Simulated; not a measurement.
# C₂H₁₀B₂O₂: one molecule under many settings

Aim: run C₂H₁₀B₂O₂ under a spread of inputs, and see what each costs and gives.

Method: the settings change from run to run; program: unnamed code, Gaussian basis.

## Step 1: The molecule

The geometry comes from an earlier relaxation with PBE0-D4 in a triple-zeta def2 set; it is a stationary point, not always the lowest conformer.

16 atoms, charge 0, spin multiplicity 1.

Atoms are counted from 1 here; the program's logs count them from 0.

Bond lengths: C1–O2 1.416 Å, C1–H7 1.090 Å, C1–H8 1.093 Å, C1–H9 1.090 Å, O2–B3 1.541 Å, O2–B6 1.541 Å, B3–O4 1.541 Å, B3–H10 1.210 Å, B3–H11 1.202 Å, O4–C5 1.416 Å, O4–B6 1.541 Å, C5–H12 1.093 Å, C5–H13 1.090 Å, C5–H14 1.090 Å, B6–H15 1.210 Å, B6–H16 1.202 Å. Angles: O2–C1–H7 108.4°, O2–C1–H8 110.4°, O2–C1–H9 108.4°, H7–C1–H8 110.0°, H7–C1–H9 109.6°, H8–C1–H9 110.0°, C1–O2–B3 120.1°, C1–O2–B6 120.1°, B3–O2–B6 89.8°, O2–B3–O4 88.2°, O2–B3–H10 110.9°, O2–B3–H11 113.0°, O4–B3–H10 110.9°, O4–B3–H11 113.0°, H10–B3–H11 117.2°, B3–O4–C5 120.1°, B3–O4–B6 89.8°, C5–O4–B6 120.1° and more.

## Step 2: PBEsol/def2-TZVPD

This run has a grid of angular degree 47, D3(BJ) with three-body dispersion.

Input file in.yaml:

```yaml
crystal:
  periodic: [false, false, false]
  atoms:
    - {symbol: C, position_ang: [-1.676031, -1.294033, -0.772883]}
    - {symbol: O, position_ang: [-0.723610, -0.260000, -0.945032]}
    - {symbol: B, position_ang: [0.768124, -0.530223, -0.671398]}
    - {symbol: O, position_ang: [0.853886, 0.867020, -0.028326]}
    - {symbol: C, position_ang: [1.623388, 1.063171, 1.144429]}
    - {symbol: B, position_ang: [-0.684085, 0.925471, 0.037967]}
    - {symbol: H, position_ang: [-1.480746, -2.068401, -1.514655]}
    - {symbol: H, position_ang: [-1.604640, -1.713393, 0.233918]}
    - {symbol: H, position_ang: [-2.669868, -0.876437, -0.933844]}
    - {symbol: H, position_ang: [0.905062, -1.398631, 0.160584]}
    - {symbol: H, position_ang: [1.420148, -0.625646, -1.676123]}
    - {symbol: H, position_ang: [1.308735, 0.367786, 1.926760]}
    - {symbol: H, position_ang: [1.483304, 2.090758, 1.479762]}
    - {symbol: H, position_ang: [2.672535, 0.898982, 0.898784]}
    - {symbol: H, position_ang: [-1.082963, 0.594184, 1.131687]}
    - {symbol: H, position_ang: [-1.136137, 1.936790, -0.427430]}
basis:
  gaussian: {orbitals: def2-TZVPD, final_grid: {core_spheres: 20, valence_spheres: 16, degree: 47}}
hamiltonian: {xc: {name: PBEsol}, dispersion: d3bjatm}
output: {forces: true}
```

Run with:

```sh
$ dft run in.yaml --threads 4 --pin off --events-out ev --progress --plain --max-ram 11315MiB
```

The log of the run (excerpt; [...] marks lines left out):

```text
Functional definition: PBEsol
  name "PBEsol"
  cite "Perdew et al., Phys. Rev. Lett. 100, 136406 (2008) doi:10.1103/PhysRevLett.100.136406"
  cite "Perdew, Burke & Ernzerhof, Phys. Rev. Lett. 77, 3865 (1996) doi:10.1103/PhysRevLett.77.3865"
  parent pbesol
[...]
1556 factors; their error is unknown
[...]
mean field -7647.25943310 eV, -281.0316006678 hartree, gradient 1.4e-5 eV, S^2 0.000000; 0 other end points of the search recorded, 0 dependent functions left out
[...]
reference -7647.25949737 eV, -281.0316030298 hartree; 24, 24 occupied and 294, 294 virtual orbitals, 1556 factors
Total energy: -7647.38079282 eV, -281.0360605553 hartree
Atom 0 at    -1.676031    -1.294033    -0.772883 Å, force     0.094325     0.097394    -0.006748 eV/Å
Atom 1 at    -0.723610    -0.260000    -0.945032 Å, force     0.053501     0.139691    -0.176652 eV/Å
Atom 2 at     0.768124    -0.530223    -0.671398 Å, force    -0.096149     0.085098     0.060871 eV/Å
Atom 3 at     0.853886     0.867020    -0.028326 Å, force    -0.001092     0.100347    -0.208636 eV/Å
Atom 4 at     1.623388     1.063171     1.144429 Å, force    -0.078795    -0.026339    -0.107365 eV/Å
Atom 5 at    -0.684085     0.925471     0.037967 Å, force     0.092110    -0.103647    -0.031001 eV/Å
Atom 6 at    -1.480746    -2.068401    -1.514655 Å, force     0.061588    -0.254088    -0.242948 eV/Å
Atom 7 at    -1.604640    -1.713393     0.233918 Å, force     0.029338    -0.145620     0.358858 eV/Å
Atom 8 at    -2.669868    -0.876437    -0.933844 Å, force    -0.326189     0.134616    -0.053565 eV/Å
Atom 9 at     0.905062    -1.398631     0.160584 Å, force     0.011965    -0.162122     0.178796 eV/Å
Atom 10 at     1.420148    -0.625646    -1.676123 Å, force     0.128311    -0.016626    -0.200315 eV/Å
Atom 11 at     1.308735     0.367786     1.926760 Å, force    -0.115519    -0.249059     0.274705 eV/Å
Atom 12 at     1.483304     2.090758     1.479762 Å, force    -0.043620     0.336471     0.110729 eV/Å
Atom 13 at     2.672535     0.898982     0.898784 Å, force     0.344172    -0.052123    -0.078781 eV/Å
Atom 14 at    -1.082963     0.594184     1.131687 Å, force    -0.065752    -0.084337     0.216705 eV/Å
Atom 15 at    -1.136137     1.936790    -0.427430 Å, force    -0.088195     0.200344    -0.094652 eV/Å
Dipole moment:    -0.030201    -0.138343     0.222054 e Å
```

It took 5.5 s on 4 threads of Intel Xeon Platinum 8488C, shared host.

Largest force 0.388 eV/Å, dipole 1.26 D.

## Step 3: B2PLYP/STO-3G

Set apart from the defaults: atoms shaken by 0.15 Å.

Input file in.yaml:

```yaml
crystal:
  periodic: [false, false, false]
  atoms:
    - {symbol: C, position_ang: [-1.460214, -1.741495, -0.783334]}
    - {symbol: O, position_ang: [-0.782958, -0.237872, -0.615291]}
    - {symbol: B, position_ang: [0.766280, -0.594987, -0.883908]}
    - {symbol: O, position_ang: [0.951532, 0.987201, 0.066431]}
    - {symbol: C, position_ang: [1.705881, 1.328016, 1.143128]}
    - {symbol: B, position_ang: [-0.559887, 0.971638, -0.000456]}
    - {symbol: H, position_ang: [-1.483729, -2.183438, -1.289889]}
    - {symbol: H, position_ang: [-1.476235, -1.682333, 0.080704]}
    - {symbol: H, position_ang: [-2.669012, -0.725267, -1.081389]}
    - {symbol: H, position_ang: [0.818765, -1.273203, 0.110946]}
    - {symbol: H, position_ang: [1.245185, -0.657379, -1.688706]}
    - {symbol: H, position_ang: [1.366004, 0.255617, 1.800912]}
    - {symbol: H, position_ang: [1.102146, 2.021918, 1.575012]}
    - {symbol: H, position_ang: [2.823790, 0.727814, 0.988312]}
    - {symbol: H, position_ang: [-1.076587, 0.616780, 1.267262]}
    - {symbol: H, position_ang: [-0.824190, 2.046158, -0.031285]}
basis:
  gaussian: {orbitals: STO-3G}
hamiltonian: {xc: {name: B2PLYP}}
```

Launched as before.

The log of the run (excerpt; [...] marks lines left out):

```text
Functional definition: B2PLYP
  name "B2PLYP"
  cite "Grimme, J. Chem. Phys. 124, 034108 (2006) doi:10.1063/1.2148954"
  cite "Becke, Phys. Rev. A 38, 3098 (1988) doi:10.1103/PhysRevA.38.3098"
  cite "Lee, Yang & Parr, Phys. Rev. B 37, 785 (1988) doi:10.1103/PhysRevB.37.785"
[...]
577 factors; integrals over basis functions are off by at most 4.6e-5 eV
[...]
mean field -7547.45827481 eV, -277.3639757485 hartree, gradient 5.5e-6 eV, S^2 0.000000; 0 other end points of the search recorded, 0 dependent functions left out; unrestricted orbitals would lower it
6 core orbitals not correlated: weight in the atoms' cores, before any rotation towards them, 1.000 or more for the frozen orbitals, at most 0.000 for the correlated occupied ones
reference -7547.45841094 eV, -277.3639807509 hartree; 18, 18 occupied and 16, 16 virtual orbitals, 577 factors
second order -11.20815274 eV of doubles, -0.00000000 eV of singles
Total energy: -7550.48461218 eV, -277.4751915953 hartree
```

Run time: 0.65 s. Hardware: 4 threads of Intel Xeon Platinum 8488C, shared host.

## Step 4: HSE06/6-31++G**

Input file in.yaml:

```yaml
crystal:
  periodic: [false, false, false]
  atoms:
    - {symbol: C, position_ang: [-1.676031, -1.294033, -0.772883]}
    - {symbol: O, position_ang: [-0.723610, -0.260000, -0.945032]}
    - {symbol: B, position_ang: [0.768124, -0.530223, -0.671398]}
    - {symbol: O, position_ang: [0.853886, 0.867020, -0.028326]}
    - {symbol: C, position_ang: [1.623388, 1.063171, 1.144429]}
    - {symbol: B, position_ang: [-0.684085, 0.925471, 0.037967]}
    - {symbol: H, position_ang: [-1.480746, -2.068401, -1.514655]}
    - {symbol: H, position_ang: [-1.604640, -1.713393, 0.233918]}
    - {symbol: H, position_ang: [-2.669868, -0.876437, -0.933844]}
    - {symbol: H, position_ang: [0.905062, -1.398631, 0.160584]}
    - {symbol: H, position_ang: [1.420148, -0.625646, -1.676123]}
    - {symbol: H, position_ang: [1.308735, 0.367786, 1.926760]}
    - {symbol: H, position_ang: [1.483304, 2.090758, 1.479762]}
    - {symbol: H, position_ang: [2.672535, 0.898982, 0.898784]}
    - {symbol: H, position_ang: [-1.082963, 0.594184, 1.131687]}
    - {symbol: H, position_ang: [-1.136137, 1.936790, -0.427430]}
basis:
  gaussian: {orbitals: "6-31++G**"}
hamiltonian: {xc: {name: HSE06}}
```

The command is unchanged.

The log of the run (excerpt; [...] marks lines left out):

```text
Functional definition: HSE06
  name "HSE06"
  cite "Heyd, Scuseria & Ernzerhof, J. Chem. Phys. 118, 8207 (2003) doi:10.1063/1.1564060"
  cite "Krukau, Vydrov, Izmaylov & Scuseria, J. Chem. Phys. 125, 224106 (2006) doi:10.1063/1.2404663"
  cite "Heyd & Scuseria, J. Chem. Phys. 120, 7274 (2004) doi:10.1063/1.1668634"
  cite "Ernzerhof & Perdew, J. Chem. Phys. 109, 3313 (1998) doi:10.1063/1.476928"
  cite "Perdew, Burke & Ernzerhof, Phys. Rev. Lett. 77, 3865 (1996) doi:10.1103/PhysRevLett.77.3865"
  parent pbe
[...]
  # The whole range is PBE's own exchange, as in plane waves. The composition of these papers is wPBEh.
[...]
1700 factors; their error is unknown
176 factors; integrals over basis functions are off by at most 5.0e-7 eV
[...]
mean field -7675.96664946 eV, -282.0865714106 hartree, gradient 5.9e-5 eV, S^2 0.000000; 0 other end points of the search recorded, 0 dependent functions left out
reference -7675.96675333 eV, -282.0865752279 hartree; 24, 24 occupied and 150, 150 virtual orbitals, 1700 factors
Total energy: -7675.96675333 eV, -282.0865752279 hartree
```

It took 1.7 s on 4 threads of Intel Xeon Platinum 8488C, shared host.

## Step 5: rPW86-PBE/aug-cc-pVTZ

This run has unrestricted orbitals, atoms shaken by 0.15 Å, a point charge of 1.00 e beside it.

Input file in.yaml:

```yaml
crystal:
  periodic: [false, false, false]
  atoms:
    - {symbol: C, position_ang: [-1.510483, -0.933312, -0.888073]}
    - {symbol: O, position_ang: [-0.491582, -0.237033, -0.812979]}
    - {symbol: B, position_ang: [0.808309, -0.880289, -0.615182]}
    - {symbol: O, position_ang: [0.590563, 0.585843, -0.088722]}
    - {symbol: C, position_ang: [1.857706, 1.125888, 1.244648]}
    - {symbol: B, position_ang: [-0.384938, 0.936383, 0.189529]}
    - {symbol: H, position_ang: [-1.507274, -2.168573, -1.519209]}
    - {symbol: H, position_ang: [-1.404504, -1.534012, 0.134291]}
    - {symbol: H, position_ang: [-2.732832, -0.970020, -0.797671]}
    - {symbol: H, position_ang: [0.838931, -1.525449, 0.174659]}
    - {symbol: H, position_ang: [1.343613, -0.701833, -1.442439]}
    - {symbol: H, position_ang: [1.218052, 0.500154, 1.850803]}
    - {symbol: H, position_ang: [1.618521, 2.039152, 1.454163]}
    - {symbol: H, position_ang: [2.599271, 0.792126, 0.814277]}
    - {symbol: H, position_ang: [-1.032571, 0.548238, 1.188976]}
    - {symbol: H, position_ang: [-1.247578, 1.787351, -0.601292]}
basis:
  gaussian: {orbitals: aug-cc-pVTZ, point_charges: [{charge: 1.00, position_ang: [5.804, 0.065, 0.513]}]}
magnetization: {spin_polarized: true, initial_magnetization: 0}
hamiltonian: {xc: {name: rPW86-PBE}}
```

The command is unchanged.

The log of the run:

```text
Functional definition: rPW86-PBE
  name "rPW86-PBE"
  cite "Murray, Lee & Langreth, J. Chem. Theory Comput. 5, 2754 (2009) doi:10.1021/ct900365q"
  cite "Perdew, Burke & Ernzerhof, Phys. Rev. Lett. 77, 3865 (1996) doi:10.1103/PhysRevLett.77.3865"
  parent pbe
  exchange = rpw86_x
  correlation = pbe_c
1942 factors; their error is unknown
mean field evaluation 1: about -7633.5700 eV, gradient 9.9e1 eV
mean field evaluation 2: about -7106.1198 eV, gradient 2.8e2 eV
mean field evaluation 4: about -7628.2662 eV, gradient 9.9e1 eV
mean field evaluation 8: about -7687.7120 eV, gradient 2.4e0 eV
mean field evaluation 16: about -7687.6755 eV, gradient 2.3e-2 eV
mean field evaluation 32: about -7684.1792 eV, gradient 1.4e1 eV
mean field evaluation 64: about -7687.6491 eV, gradient 2.3e-1 eV
mean field -7687.67548902 eV, -282.5168633278 hartree, gradient 1.2e-5 eV, S^2 0.000000; 6 other end points of the search recorded, 0 dependent functions left out
reference -7687.67568872 eV, -282.5168706667 hartree; 24, 24 occupied and 482, 482 virtual orbitals, 1942 factors
Total energy: -7687.67568872 eV, -282.5168706667 hartree
```

It took 70 s on 4 threads of Intel Xeon Platinum 8488C, shared host; peak memory 4.7 GiB.

⟨S²⟩ 0.000.

## Step 6: PBEsol/def2-mTZVPP

Set apart from the defaults: D4 dispersion.

Input file in.yaml:

```yaml
crystal:
  periodic: [false, false, false]
  atoms:
    - {symbol: C, position_ang: [-1.676031, -1.294033, -0.772883]}
    - {symbol: O, position_ang: [-0.723610, -0.260000, -0.945032]}
    - {symbol: B, position_ang: [0.768124, -0.530223, -0.671398]}
    - {symbol: O, position_ang: [0.853886, 0.867020, -0.028326]}
    - {symbol: C, position_ang: [1.623388, 1.063171, 1.144429]}
    - {symbol: B, position_ang: [-0.684085, 0.925471, 0.037967]}
    - {symbol: H, position_ang: [-1.480746, -2.068401, -1.514655]}
    - {symbol: H, position_ang: [-1.604640, -1.713393, 0.233918]}
    - {symbol: H, position_ang: [-2.669868, -0.876437, -0.933844]}
    - {symbol: H, position_ang: [0.905062, -1.398631, 0.160584]}
    - {symbol: H, position_ang: [1.420148, -0.625646, -1.676123]}
    - {symbol: H, position_ang: [1.308735, 0.367786, 1.926760]}
    - {symbol: H, position_ang: [1.483304, 2.090758, 1.479762]}
    - {symbol: H, position_ang: [2.672535, 0.898982, 0.898784]}
    - {symbol: H, position_ang: [-1.082963, 0.594184, 1.131687]}
    - {symbol: H, position_ang: [-1.136137, 1.936790, -0.427430]}
basis:
  gaussian: {orbitals: def2-mTZVPP}
hamiltonian: {xc: {name: PBEsol}, dispersion: d4}
output: {forces: true}
```

Same command.

The log of the run (excerpt; [...] marks lines left out):

```text
Functional definition: PBEsol
  name "PBEsol"
  cite "Perdew et al., Phys. Rev. Lett. 100, 136406 (2008) doi:10.1103/PhysRevLett.100.136406"
  cite "Perdew, Burke & Ernzerhof, Phys. Rev. Lett. 77, 3865 (1996) doi:10.1103/PhysRevLett.77.3865"
  parent pbesol
[...]
1598 factors; their error is unknown
[...]
mean field -7646.92148268 eV, -281.0191812188 hartree, gradient 5.5e-6 eV, S^2 0.000000; 0 other end points of the search recorded, 0 dependent functions left out
[...]
reference -7646.92153342 eV, -281.0191830838 hartree; 24, 24 occupied and 150, 150 virtual orbitals, 1598 factors
Total energy: -7647.02687838 eV, -281.0230544395 hartree
Atom 0 at    -1.676031    -1.294033    -0.772883 Å, force     0.051479     0.036651     0.030188 eV/Å
Atom 1 at    -0.723610    -0.260000    -0.945032 Å, force     0.104600     0.225096    -0.247302 eV/Å
[...]
Atom 6 at    -1.480746    -2.068401    -1.514655 Å, force     0.073312    -0.266629    -0.263900 eV/Å
Atom 7 at    -1.604640    -1.713393     0.233918 Å, force     0.037119    -0.151958     0.387796 eV/Å
Atom 8 at    -2.669868    -0.876437    -0.933844 Å, force    -0.345247     0.152932    -0.059482 eV/Å
Atom 9 at     0.905062    -1.398631     0.160584 Å, force     0.007826    -0.155244     0.177459 eV/Å
Atom 10 at     1.420148    -0.625646    -1.676123 Å, force     0.125042    -0.012926    -0.199239 eV/Å
Atom 11 at     1.308735     0.367786     1.926760 Å, force    -0.129455    -0.270914     0.291022 eV/Å
Atom 12 at     1.483304     2.090758     1.479762 Å, force    -0.052497     0.362062     0.110734 eV/Å
Atom 13 at     2.672535     0.898982     0.898784 Å, force     0.366080    -0.057383    -0.093815 eV/Å
Atom 14 at    -1.082963     0.594184     1.131687 Å, force    -0.060633    -0.086737     0.210849 eV/Å
Atom 15 at    -1.136137     1.936790    -0.427430 Å, force    -0.084775     0.197339    -0.096845 eV/Å
Dipole moment:    -0.032272    -0.147824     0.237273 e Å
```

It took 1.5 s on 4 threads of Intel Xeon Platinum 8488C, shared host.

Largest force 0.418 eV/Å, dipole 1.35 D.

## Step 7: B97/6-31G

This run has charge +1, multiplicity 2, atoms shaken by 0.03 Å.

Input file in.yaml:

```yaml
crystal:
  periodic: [false, false, false]
  atoms:
    - {symbol: C, position_ang: [-1.675160, -1.348413, -0.747835]}
    - {symbol: O, position_ang: [-0.705946, -0.246113, -0.931447]}
    - {symbol: B, position_ang: [0.748643, -0.522701, -0.683373]}
    - {symbol: O, position_ang: [0.891973, 0.823643, -0.040532]}
    - {symbol: C, position_ang: [1.659217, 1.066228, 1.128565]}
    - {symbol: B, position_ang: [-0.701499, 0.963280, 0.035462]}
    - {symbol: H, position_ang: [-1.472368, -2.118148, -1.508362]}
    - {symbol: H, position_ang: [-1.621682, -1.722027, 0.263745]}
    - {symbol: H, position_ang: [-2.637072, -0.848955, -0.917749]}
    - {symbol: H, position_ang: [0.908538, -1.399276, 0.118353]}
    - {symbol: H, position_ang: [1.403498, -0.603118, -1.661495]}
    - {symbol: H, position_ang: [1.329297, 0.346231, 1.894156]}
    - {symbol: H, position_ang: [1.473361, 2.029606, 1.474156]}
    - {symbol: H, position_ang: [2.648697, 0.891967, 0.910740]}
    - {symbol: H, position_ang: [-1.080474, 0.533921, 1.150819]}
    - {symbol: H, position_ang: [-1.183038, 1.905047, -0.435375]}
basis:
  gaussian: {orbitals: 6-31G}
total_charge: 1
magnetization: {spin_polarized: true, initial_magnetization: 1}
hamiltonian: {xc: {name: B97}}
output: {forces: true}
```

The command is unchanged.

The log of the run (excerpt; [...] marks lines left out):

```text
Functional definition: B97
  name "B97"
  cite "Becke, J. Chem. Phys. 107, 8554 (1997) doi:10.1063/1.475007"
[...]
      + integral(e_c_pw_opposite_spin*poly(b97_u_opposite, cos0, cos1, cos2))
976 factors; integrals over basis functions are off by at most 1.9e-4 eV
[...]
mean field -7670.62542830 eV, -281.8902851535 hartree, gradient 4.2e-5 eV, S^2 0.752722; 0 other end points of the search recorded, 0 dependent functions left out
[...]
reference -7670.62544723 eV, -281.8902858490 hartree; 24, 23 occupied and 50, 51 virtual orbitals, 976 factors
Total energy: -7670.62544723 eV, -281.8902858490 hartree
Atom 0 at    -1.675160    -1.348413    -0.747835 Å, force    -1.428717     0.072589    -1.276990 eV/Å
Atom 1 at    -0.705946    -0.246113    -0.931447 Å, force     0.261011    -0.941666     0.945627 eV/Å
[...]
Atom 6 at    -1.472368    -2.118148    -1.508362 Å, force    -0.061086     0.291601     0.275770 eV/Å
Atom 7 at    -1.621682    -1.722027     0.263745 Å, force     0.213744    -0.198958     0.360930 eV/Å
Atom 8 at    -2.637072    -0.848955    -0.917749 Å, force    -0.037674    -0.504078    -0.066022 eV/Å
Atom 9 at     0.908538    -1.399276     0.118353 Å, force     0.314924    -0.520890    -0.021578 eV/Å
Atom 10 at     1.403498    -0.603118    -1.661495 Å, force     0.650720    -0.502860    -0.738648 eV/Å
Atom 11 at     1.329297     0.346231     1.894156 Å, force     0.154939     0.159916    -0.019108 eV/Å
Atom 12 at     1.473361     2.029606     1.474156 Å, force    -0.200054     1.955159     0.462343 eV/Å
Atom 13 at     2.648697     0.891967     0.910740 Å, force     2.584903    -0.186868    -0.536684 eV/Å
Atom 14 at    -1.080474     0.533921     1.150819 Å, force     0.212140     0.631637    -0.623979 eV/Å
Atom 15 at    -1.183038     1.905047    -0.435375 Å, force    -0.376571     1.030778    -0.062458 eV/Å
Dipole moment:    -0.015178    -0.266061     0.308186 e Å
```

Run time: 3.6 s. Hardware: 4 threads of Intel Xeon Platinum 8488C, shared host.

Largest force 2.647 eV/Å, ⟨S²⟩ 0.753.

## Step 8: B3LYP/def2-TZVPP

Options: atoms shaken by 0.08 Å, relativity set to scalar.

Input file in.yaml:

```yaml
crystal:
  periodic: [false, false, false]
  atoms:
    - {symbol: C, position_ang: [-1.562011, -1.309926, -0.766141]}
    - {symbol: O, position_ang: [-0.875014, -0.273676, -0.888460]}
    - {symbol: B, position_ang: [0.800302, -0.443850, -0.747899]}
    - {symbol: O, position_ang: [0.818247, 0.831592, 0.059991]}
    - {symbol: C, position_ang: [1.495824, 1.047969, 1.332648]}
    - {symbol: B, position_ang: [-0.744747, 0.788768, 0.075140]}
    - {symbol: H, position_ang: [-1.564692, -1.955649, -1.575616]}
    - {symbol: H, position_ang: [-1.462317, -1.707965, 0.309922]}
    - {symbol: H, position_ang: [-2.665162, -0.965485, -0.963450]}
    - {symbol: H, position_ang: [0.871889, -1.422076, 0.100214]}
    - {symbol: H, position_ang: [1.413161, -0.880348, -1.720953]}
    - {symbol: H, position_ang: [1.437229, 0.312538, 1.886100]}
    - {symbol: H, position_ang: [1.613784, 1.976711, 1.478210]}
    - {symbol: H, position_ang: [2.735917, 0.934022, 0.863890]}
    - {symbol: H, position_ang: [-1.104038, 0.722453, 1.112103]}
    - {symbol: H, position_ang: [-1.111285, 2.122263, -0.316244]}
basis:
  gaussian: {orbitals: def2-TZVPP}
hamiltonian: {xc: {name: B3LYP}, pseudopotentials: {relativity: scalar}}
```

Launched as before.

The log of the run (excerpt; [...] marks lines left out):

```text
Functional definition: B3LYP
  name "B3LYP"
  cite "Stephens, Devlin, Chabalowski & Frisch, J. Phys. Chem. 98, 11623 (1994) doi:10.1021/j100096a001"
  cite "Becke, Phys. Rev. A 38, 3098 (1988) doi:10.1103/PhysRevA.38.3098"
  cite "Lee, Yang & Parr, Phys. Rev. B 37, 785 (1988) doi:10.1103/PhysRevB.37.785"
  cite "Vosko, Wilk & Nusair, Can. J. Phys. 58, 1200 (1980) doi:10.1139/p80-159"
[...]
1590 factors; their error is unknown
[...]
mean field -7687.76982902 eV, -282.5203302591 hartree, gradient 7.7e-5 eV, S^2 0.000000; 0 other end points of the search recorded, 0 dependent functions left out
reference -7687.77015503 eV, -282.5203422397 hartree; 24, 24 occupied and 302, 302 virtual orbitals, 1590 factors
Total energy: -7687.77015503 eV, -282.5203422397 hartree
Relativity: scalar
```

Run time: 2.7 s. Hardware: 4 threads of Intel Xeon Platinum 8488C, shared host.

[end of part 1 of 2]
